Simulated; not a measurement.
# GdBi: stress in a strained cell

Aim: deform GdBi (z strained by +1.5 % at fixed volume) and compute stress, forces and field gradients with LAPW, PAW and all-electron datasets made for the crystal.

Method: DFT r²SCAN, scalar-relativistic.

## (1) Starting point

It takes space group Fm-3m (No. 225, cubic). Conventional cell: a = 6.388 Å, b = 6.388 Å, c = 6.388 Å, α = 90.00°, β = 90.00°, γ = 90.00°. Around Gd (site symmetry m-3m) lie 6 Bi at 3.19 Å. Bi (site symmetry m-3m) has 6 Gd at 3.19 Å as nearest neighbours.

Coordinates:

```cif
data_structure
_symmetry_space_group_name_H-M 'P 1'
_symmetry_Int_Tables_number 1
_cell_length_a 4.5172
_cell_length_b 4.5172
_cell_length_c 4.5172
_cell_angle_alpha 60.000
_cell_angle_beta 60.000
_cell_angle_gamma 60.000
_cell_volume 65.18
loop_
_atom_site_label
_atom_site_type_symbol
_atom_site_fract_x
_atom_site_fract_y
_atom_site_fract_z
_atom_site_occupancy
Gd1 Gd 0.00000 0.00000 0.00000 1
Bi1 Bi 0.50000 0.50000 0.50000 1
```

Atoms are numbered in the order of the input: Gd1, Bi2.

## (2) After the deformation

Space group Fm-3m before, I4/mmm after.

## (3) LAPW, all electrons

Contents of input.yaml:

```yaml
crystal:
  lattice:
    - [0.0, 3.1704588093, 3.2420609749]
    - [3.1704588093, 0.0, 3.2420609749]
    - [3.1704588093, 3.1704588093, 0.0]
  atoms:
    - { symbol: Gd, position: [0.0, 0.0, 0.0], spin: 7.0 }
    - { symbol: Bi, position: [0.5, 0.5, 0.5] }
magnetization:
  spin_polarized: true
kpoints:
  mp_grid: { grid: [11, 11, 11] }
scf:
  occupations: { method: fermi_dirac, width: 0.08 }
hamiltonian:
  xc: r2scan
  pseudopotentials: { kind: all_electron, lapw: { basis_error: 0.00025 } }
output:
  forces: true
  stress: true
  eigenvalues: true
```

Command:

```sh
> dft run input.yaml --threads 1 --pin off --max-ram 3072MiB --backend cpu --events-out ev --progress --plain --runs-dir out
```

Output (excerpt; [...] marks lines left out):

```text
LAPW: plane waves up to 7.878 Å⁻¹, error target 2.5e-4 eV per atom; small_component_spin mean_spin; Gd in spheres of 1.609 Å, 34 of its electrons in bands, Dirac shells []; Bi in spheres of 1.562 Å, 37 of its electrons in bands, Dirac shells []
[...]
Pseudopotentials: kind: all_electron
Pseudopotential: Gd, LAPW, valence charge 34, Koelling and Harmon's equation, gaussian nucleus
Pseudopotential: Bi, LAPW, valence charge 37, Koelling and Harmon's equation, gaussian nucleus
Functional definition: r2SCAN
[...]
Crystal: 2 atoms, lattice volume = 65.177 Å³
Basis set: ecut = 236.48553313493363 eV, 533 PW (Γ), exchange–correlation at level 3
Bands: 47, of which v1, the nominal top of the filled ones, is band 36 counted from 1 (35 counted from 0)
Symmetry: 16 space group operations
Space group: I4/mmm (ITA 139), of the structure as read, at distance tolerance 4.0e-5 Å
Magnetic group: BNS 139.531 (UNI 1191), of the structure as read, at distance tolerance 4.0e-5 Å
k-points: 126 of 1331
[...]
Starting moments: Σ|m| = 7 μB on 1 of 2 sites
[...]
SCF iter   1: F=—  HF=-892505.884277 eV  |F-HF|=—  |Δ(HF+E_count)|=         —  Δρ=1.08e-2 (↑7.61e-3 ↓1.08e-2)  dr2=4.99e-1  dr2_τ=1.01e1  dr2_m=2.35e-3  M=7.018 μB ∫|m|=7.186 μB  β_m=1.00  ethr=7.00e-4  ⟨swp⟩=2.3  Hψ=71194  notcnv=0
[...]
spin=Collinear: Kerker preconditioning applied to the charge; magnetization (m = ρ↑ − ρ↓) channel mixes plain (no charge-response kernel on spin).
[...]
the basis was enlarged: its passes take 5.4 MiB over the memory plan, 2 of 2 planned eigensolver slots
[...]
spin=Collinear: Kerker preconditioning applied to the charge; magnetization (m = ρ↑ − ρ↓) channel mixes plain (no charge-response kernel on spin).
[...]
SCF iter   3: F=-892507.101777 eV  HF=-892507.101776 eV  |F-HF|=8.77e-7  |Δ(HF+E_count)|=   7.08e-6  Δρ=3.45e-6 (↑3.35e-6 ↓3.45e-6)  dr2=9.83e-9  dr2_τ=1.28e-9  dr2_m=1.05e-10  M=7.003 μB ∫|m|=7.234 μB  ethr=1.64e-11  ⟨swp⟩=3.0  Hψ=38644  notcnv=0
[...]
the run goes on from the SCF that solved its state again
this state was not tested for a lower state beside it, because the mixer in use, unlike msr1, does not test its closes by its own steps (another_mixer; see scf.mixing.algorithm and scf.lower_state_search)
SCF converged after 19 iterations
Magnetization: 7.0032 μB (39.0016 up, 31.9984 down)
Absolute magnetization: 7.2344 μB (∫|ρ↑−ρ↓|)
Spin contamination: 0.0354 ħ² per cell (⟨S²⟩ above its minimum at these occupations)
Per-site moments (μB) at R_I (Å): [(7.076980370814908, 1.608628535614143), (-0.10201033803758008, 1.561830226442339)]
Free energy (F): -892507.101777 eV
[...]
E sigma→0 (E₀):  -892507.099703 eV
Entropy (-TS):   -0.004148 eV (-2.074 meV/atom)
Fermi energy:    14.463143 eV
[...]
--- Forces (eV/Å), atoms counted from 1 ---
  atom   1  Gd    -0.00000000     0.00000000     0.00000000
  atom   2  Bi     0.00000000    -0.00000000     0.00000000
[...]
--- Stress (GPa, compression-positive) ---
        0.710172       0.000000       0.000000
        0.000000       0.710172       0.000000
        0.000000       0.000000      -1.798715
  P = ⅓ Tr σ = -0.1261 GPa (-1.261 kbar)
--- Band table (eV; the first three rows and the last of 252) ---
[...]
```

It took 2.9 min on 1 thread, shared host.

Read from it: pressure -0.13 GPa; no gap; spin moments Gd1 7.08, Bi2 -0.10 μB.

## (4) PAW on the default files

input.yaml, as its differences from that of step 3:

```diff
@@ -16,3 +16,3 @@
   xc: r2scan
-  pseudopotentials: { kind: all_electron, lapw: { basis_error: 0.00025 } }
+  pseudopotentials: { kind: paw }
 output:
@@ -21 +21,2 @@
   eigenvalues: true
+  efg: { contact_densities: true }
```

Command:

```sh
> dft run input.yaml --threads 1 --pin off --max-ram 3072MiB --backend cpu --events-out ev --progress --plain --runs-dir out
```

Output:

```text
Gd, Bi: output.efg is read without spin–orbit coupling, which moves field gradients at and beside such atoms by some per cent and up to a factor of two; PAW files take it under magnetization.noncollinear and magnetization.spin_orbit
Engine: dft
Pseudopotentials: kind: paw
Pseudopotential: Gd, paw, valence charge 18, recommended cutoff 500 eV (meta_gga)
Pseudopotential: Bi, paw, valence charge 15, recommended cutoff 500 eV (meta_gga)
[... 1 set-up line as earlier in the session ...]
  parameter k0 = 0.174
  parameter k1 = 0.065
  parameter a1 = 4.9479
  exchange = r2scan_x(k0 = k0, k1 = k1, a1 = a1)
  correlation = r2scan_c
Crystal: 2 atoms, lattice volume = 65.177 Å³
Basis set: ecut = 500 eV, 1655 PW (Γ), exchange–correlation on 144×144×144 points (64 copies of the dense FFT grid, shifted against one another)
Bands: 24, of which v1, the nominal top of the filled ones, is band 17 counted from 1 (16 counted from 0)
[... 2 set-up lines as earlier in the session ...]
Magnetic group: BNS 139.531 (UNI 1191), of the structure as read, at distance tolerance 4.0e-5 Å
k-points: 126 of 1331
Non-local potential: Gd, projectors of the file, l = 0: 3, l = 1: 2, l = 2: 2, l = 3: 3
Non-local potential: Bi, projectors of the file, l = 0: 2, l = 1: 2, l = 2: 2, l = 3: 2
PAW form: soft (Blöchl's): semilocal exchange-correlation on the pseudo side does not see the compensation charge
PAW frozen core: Gd, regenerated for the run's functional (the file was generated under x = pbe(κ = 0.804, μ = 0.2195149727645171), c = pbe(β = 0.06672455060314922))
PAW frozen core: Bi, regenerated for the run's functional (the file was generated under x = pbe(κ = 0.804, μ = 0.2195149727645171), c = pbe(β = 0.06672455060314922))
PAW one-centre angular grid: Gd, 2702 points (default); XC on 224 Gauss nodes
PAW one-centre angular grid: Bi, 590 points (default); XC on 160 Gauss nodes
Initial density: superposition of atomic densities (chi_scale 0.1, normalization cell, long waves kept (reshape's long-wave potential 0.00 eV rms))
Starting moments: Σ|m| = 7 μB on 1 of 2 sites
Initial wavefunctions: pseudopotential atomic-orbital guess
Functional: x = r2scan, c = r2scan; τ floored in thin density (d = 2e-4 eV/Å³)
SCF iter   1: F=—  HF=-21759.258154 eV  |F-HF|=—  |Δ(HF+E_count)|=         —  Δρ=2.91e-2 (↑2.91e-2 ↓1.99e-2)  dr2=1.29e0  dr2_τ=2.06e-2  dr2_m=1.65e-1  M=6.882 μB ∫|m|=7.001 μB  β_m=1.00  ethr=3.10e-3  ⟨swp⟩=5.0  Hψ=22287  notcnv=0
Mixer restart at iter 1: flushing history
preconditioner: auto → Kerker (q_TF=auto, 2.436 Å⁻¹)  [metal: Δε(μ)=0.041 eV  Ē_g=15.381 eV  σ=0.080 eV  W_gap=0.13  n_scr=14 (ndim 8)  ℏωp=25.6 eV  f_vac=0.000  D(μ)=1.32/eV (n_scr^D=8)]
spin=Collinear: Kerker preconditioning applied to the charge; magnetization (m = ρ↑ − ρ↓) channel mixes plain (no charge-response kernel on spin).
SCF iter   2: F=—  HF=-21759.104902 eV  |F-HF|=—  |Δ(HF+E_count)|=   1.53e-1  Δρ=1.31e-2 (↑1.30e-2 ↓1.31e-2)  dr2=4.40e-1  dr2_τ=2.95e-3  dr2_m=8.90e-3  M=6.902 μB ∫|m|=7.047 μB  β_m=1.00  ethr=3.10e-3  ⟨swp⟩=2.7  Hψ=12562  notcnv=0  κ⁻¹=1.0e0(r=1)
SCF iter   3: F=—  HF=-21759.115118 eV  |F-HF|=—  |Δ(HF+E_count)|=   1.02e-2  Δρ=8.70e-3 (↑7.99e-3 ↓8.70e-3)  dr2=1.19e-1  dr2_τ=1.30e-3  dr2_m=4.63e-4  M=6.950 μB ∫|m|=7.104 μB  β_m=1.00  ethr=1.33e-3  ⟨swp⟩=2.7  Hψ=10589  notcnv=0  defer=1  κ⁻¹=5.5e-2(r=2)
SCF iter   4: F=—  HF=-21759.270262 eV  |F-HF|=—  |Δ(HF+E_count)|=   1.55e-1  Δρ=6.76e-3 (↑4.48e-3 ↓6.76e-3)  dr2=5.16e-2  dr2_τ=2.91e-4  dr2_m=1.45e-3  M=6.981 μB ∫|m|=7.149 μB  β_m=1.00  ethr=3.59e-4  ⟨swp⟩=2.5  Hψ=10708  notcnv=0  κ⁻¹=9.5e-3(r=3)
SCF iter   5: F=—  HF=-21759.410583 eV  |F-HF|=—  |Δ(HF+E_count)|=   1.40e-1  Δρ=3.69e-3 (↑2.71e-3 ↓3.69e-3)  dr2=2.30e-2  dr2_τ=1.07e-4  dr2_m=3.81e-4  M=6.998 μB ∫|m|=7.193 μB  β_m=1.00  ethr=1.56e-4  ⟨swp⟩=2.0  Hψ=12912  notcnv=0  κ⁻¹=3.0e-3(r=4)
SCF iter   6: F=—  HF=-21759.457975 eV  |F-HF|=—  |Δ(HF+E_count)|=   4.74e-2  Δρ=1.06e-3 (↑1.06e-3 ↓8.13e-4)  dr2=1.81e-3  dr2_τ=3.57e-5  dr2_m=1.10e-4  M=7.004 μB ∫|m|=7.235 μB  β_m=1.00  ethr=6.96e-5  ⟨swp⟩=2.0  Hψ=12250  notcnv=0  κ⁻¹=3.2e-4(r=5)
SCF iter   7: F=—  HF=-21759.452191 eV  |F-HF|=—  |Δ(HF+E_count)|=         —  Δρ=5.99e-4 (↑5.56e-4 ↓5.99e-4)  dr2=9.82e-4  dr2_τ=1.05e-5  dr2_m=4.08e-6  M=7.005 μB ∫|m|=7.240 μB  β_m=1.00  ethr=5.49e-6  ⟨swp⟩=2.0  Hψ=11882  notcnv=0
Mixer restart at iter 7: flushing history
SCF iter   8: F=—  HF=-21759.453584 eV  |F-HF|=—  |Δ(HF+E_count)|=   1.39e-3  Δρ=4.56e-4 (↑4.30e-4 ↓4.56e-4)  dr2=5.09e-4  dr2_τ=6.89e-6  dr2_m=2.97e-6  M=7.005 μB ∫|m|=7.239 μB  β_m=1.00  ethr=2.98e-6  ⟨swp⟩=2.0  Hψ=7959  notcnv=0  κ⁻¹=1.0e0(r=1)
SCF iter   9: F=—  HF=-21759.455988 eV  |F-HF|=—  |Δ(HF+E_count)|=   2.40e-3  Δρ=3.04e-4 (↑2.37e-4 ↓3.04e-4)  dr2=1.03e-4  dr2_τ=1.20e-6  dr2_m=1.10e-6  M=7.004 μB ∫|m|=7.238 μB  β_m=1.00  ethr=1.54e-6  ⟨swp⟩=2.0  Hψ=11177  notcnv=0  κ⁻¹=9.7e-3(r=2)
SCF iter  10: F=—  HF=-21759.456081 eV  |F-HF|=—  |Δ(HF+E_count)|=   9.34e-5  Δρ=2.58e-4 (↑2.17e-4 ↓2.58e-4)  dr2=7.91e-5  dr2_τ=1.05e-6  dr2_m=4.16e-7  M=7.004 μB ∫|m|=7.237 μB  β_m=1.00  ethr=3.11e-7  ⟨swp⟩=1.0  Hψ=6048  notcnv=0  κ⁻¹=3.2e-3(r=3)
SCF iter  11: F=—  HF=-21759.456505 eV  |F-HF|=—  |Δ(HF+E_count)|=   4.24e-4  Δρ=1.08e-4 (↑6.29e-5 ↓1.08e-4)  dr2=1.22e-5  dr2_τ=1.49e-7  dr2_m=8.54e-7  M=7.004 μB ∫|m|=7.235 μB  β_m=1.00  ethr=2.40e-7  ⟨swp⟩=2.0  Hψ=10214  notcnv=0  κ⁻¹=5.7e-4(r=4)
SCF iter  12: F=—  HF=-21759.456553 eV  |F-HF|=—  |Δ(HF+E_count)|=   4.78e-5  Δρ=2.42e-5 (↑2.37e-5 ↓2.42e-5)  dr2=1.64e-6  dr2_τ=2.42e-8  dr2_m=1.22e-8  M=7.004 μB ∫|m|=7.235 μB  β_m=1.00  ethr=3.69e-8  ⟨swp⟩=2.0  Hψ=10221  notcnv=0  κ⁻¹=4.6e-4(r=5)
SCF iter  13: F=—  HF=-21759.456557 eV  |F-HF|=—  |Δ(HF+E_count)|=   3.61e-6  Δρ=1.43e-5 (↑1.43e-5 ↓1.25e-5)  dr2=5.22e-7  dr2_τ=5.91e-9  dr2_m=8.57e-9  M=7.004 μB ∫|m|=7.235 μB  β_m=1.00  ethr=4.96e-9  ⟨swp⟩=2.0  Hψ=10088  notcnv=0  κ⁻¹=2.1e-4(r=6)
SCF iter  14: F=—  HF=-21759.456558 eV  |F-HF|=—  |Δ(HF+E_count)|=   1.28e-6  Δρ=6.44e-6 (↑5.40e-6 ↓6.44e-6)  dr2=8.66e-8  dr2_τ=4.84e-10  dr2_m=8.32e-10  M=7.004 μB ∫|m|=7.234 μB  β_m=1.00  ethr=1.58e-9  ⟨swp⟩=2.0  Hψ=10256  notcnv=0  κ⁻¹=4.3e-5(r=7)
SCF iter  15: F=—  HF=-21759.456558 eV  |F-HF|=—  |Δ(HF+E_count)|=   2.20e-7  Δρ=5.83e-6 (↑5.83e-6 ↓5.12e-6)  dr2=7.13e-8  dr2_τ=6.54e-10  dr2_m=3.46e-10  M=7.004 μB ∫|m|=7.234 μB  β_m=1.00  ethr=2.62e-10  ⟨swp⟩=3.1  Hψ=22937  notcnv=0  κ⁻¹=3.6e-6(r=8)
SCF iter  16: F=-21759.456558 eV  HF=-21759.456558 eV  |F-HF|=6.41e-9  |Δ(HF+E_count)|=   2.08e-8  Δρ=1.06e-6 (↑8.72e-7 ↓1.06e-6)  dr2=2.21e-9  dr2_τ=5.39e-11  dr2_m=2.01e-10  M=7.004 μB ∫|m|=7.234 μB  ethr=2.16e-10  ⟨swp⟩=4.6  Hψ=20163  notcnv=0
SCF 1 converged in 16 iterations: F = -21759.456558 eV  dr2 = 2.21e-9
this state was not tested for a lower state beside it, because the mixer in use, unlike msr1, does not test its closes by its own steps (another_mixer; see scf.mixing.algorithm and scf.lower_state_search)
SCF converged after 16 iterations
Magnetization: 7.0038 μB (20.0019 up, 12.9981 down)
Absolute magnetization: 7.2368 μB (∫|ρ↑−ρ↓|, with the PAW one-centre terms)
Spin contamination: 0.0357 ħ² per cell (⟨S²⟩ above its minimum at these occupations)
Per-site moments (μB) at R_I (Å): [(7.0486954890770654, 1.30781425883625), (-0.08964970622381639, 1.30781425883625)]
Free energy (F): -21759.456558 eV
Harris-Foulkes:  -21759.456558 eV  (|F-HF|=6.41e-9)
Internal energy: -21759.452356 eV  (E = F + TS)
E sigma→0 (E₀):  -21759.454457 eV
Entropy (-TS):   -0.004202 eV (-2.101 meV/atom)
Fermi energy:    11.493150 eV
--- Per-component energies (eV) ---
  E_band       = -151.021758
  E_kinetic    = 704.842699
  E_local      = -3677.327579  (includes V_loc(G=0)·N_el)
  E_nonlocal   = 844.413548
  E_hartree    = 1390.878873
  E_xc         = -365.701545
  E_vxc        = -438.086255  (∫ρ·V_xc dr)
  E_paw        = -17158.305205  (= ΣΔE_a)
  E_vpaw       = -392.412955  (= ΣTr[D̂ρ^β])
  E_aug_tail   = -0.000267  (compensation charges beyond the density's cutoff)
  E_vtau       = 25.791861  (kinetic-family band-sum trace: ∫τ·v_τ [+ j·A + Jᵃ·Aᵃ] dr)
  E_ewald      = -3499.467752
  E_core_change = 1.214872  (= ΣΔE_core)
  E_smearing   = -0.004202  (= −TS)
  E_closure    = -0.000000  (closes the sum)
  Σ components = -21759.456558   (vs F -21759.456558, Δ=0.00e0)
--- Forces (eV/Å), atoms counted from 1 ---
  atom   1  Gd    -0.00000000    -0.00000000    -0.00000000
  atom   2  Bi     0.00000000     0.00000000    -0.00000000
  max |Σ_I F_I| component: 4.89e-29 eV/Å
--- Stress (GPa, compression-positive) ---
        0.706530       0.000000       0.000000
        0.000000       0.706530       0.000000
        0.000000       0.000000      -1.802905
  P = ⅓ Tr σ = -0.1299 GPa (-1.299 kbar)
--- PAW observables at the nuclei: V_zz in 10²¹ V/m², potentials from the cell's mean, atoms counted from 1 ---
  atom   1  Gd V_zz =    +3.580760   η = 0.0000   by run symmetry: allowed
            electrostatic potential = -11775.990315 V   contact ρ = 3980576.628734 e/Å³   contact ρ_s (e/Å³): all electrons +25.342076, valence +107.181555
  atom   2  Bi V_zz =    +6.266506   η = 0.0000   by run symmetry: allowed
            electrostatic potential = -17833.000277 V   contact ρ = 17898312.582207 e/Å³   contact ρ_s (e/Å³): all electrons -4.257058, valence -3.781025
--- Band table (eV; the first three rows and the last of 252) ---
  k-point 0 ↑: bands = ["-36.0234", "-12.7196", "-12.7102", "-12.7102", "-11.1485", "-11.1413", "-11.0849", "-11.0830", "-11.0830", "-0.0424", "5.5665", "5.5742", "5.5742", "5.5867", "5.6133", "5.6151", "5.6151", "12.2843", "12.3224", "12.3408", "12.3408", "12.4571", "12.4571", "12.9004"]
  k-point 1 ↑: bands = ["-36.0231", "-12.7257", "-12.7184", "-12.7176", "-11.1394", "-11.1341", "-11.0837", "-11.0821", "-11.0819", "0.0305", "5.5685", "5.5757", "5.5771", "5.5878", "5.6122", "5.6135", "5.6150", "11.1842", "11.5356", "11.5910", "12.5388", "12.6056", "12.7753", "13.7249"]
  k-point 2 ↑: bands = ["-36.0225", "-12.7436", "-12.7387", "-12.7372", "-11.1156", "-11.1151", "-11.0804", "-11.0796", "-11.0791", "0.2358", "5.5733", "5.5822", "5.5850", "5.5908", "5.6090", "5.6094", "5.6153", "9.8459", "10.7356", "10.7770", "12.7963", "12.8476", "12.9074", "14.8997"]
  k-point 125 ↓: bands = ["-32.3348", "-11.1717", "-11.1570", "-11.1101", "-11.0873", "-11.0860", "-10.2066", "-10.1365", "-10.1190", "0.7085", "8.7235", "10.2238", "10.5797", "11.8800", "12.6644", "12.6646", "12.6810", "12.6826", "12.7108", "12.9569", "13.0328", "15.0974", "15.4177", "15.8426"]
```

It took 36 s on 1 thread, shared host.

This run gives: pressure -0.13 GPa; no gap; spin moments Gd1 7.05, Bi2 -0.09 μB.

[end of part 1 of 2]
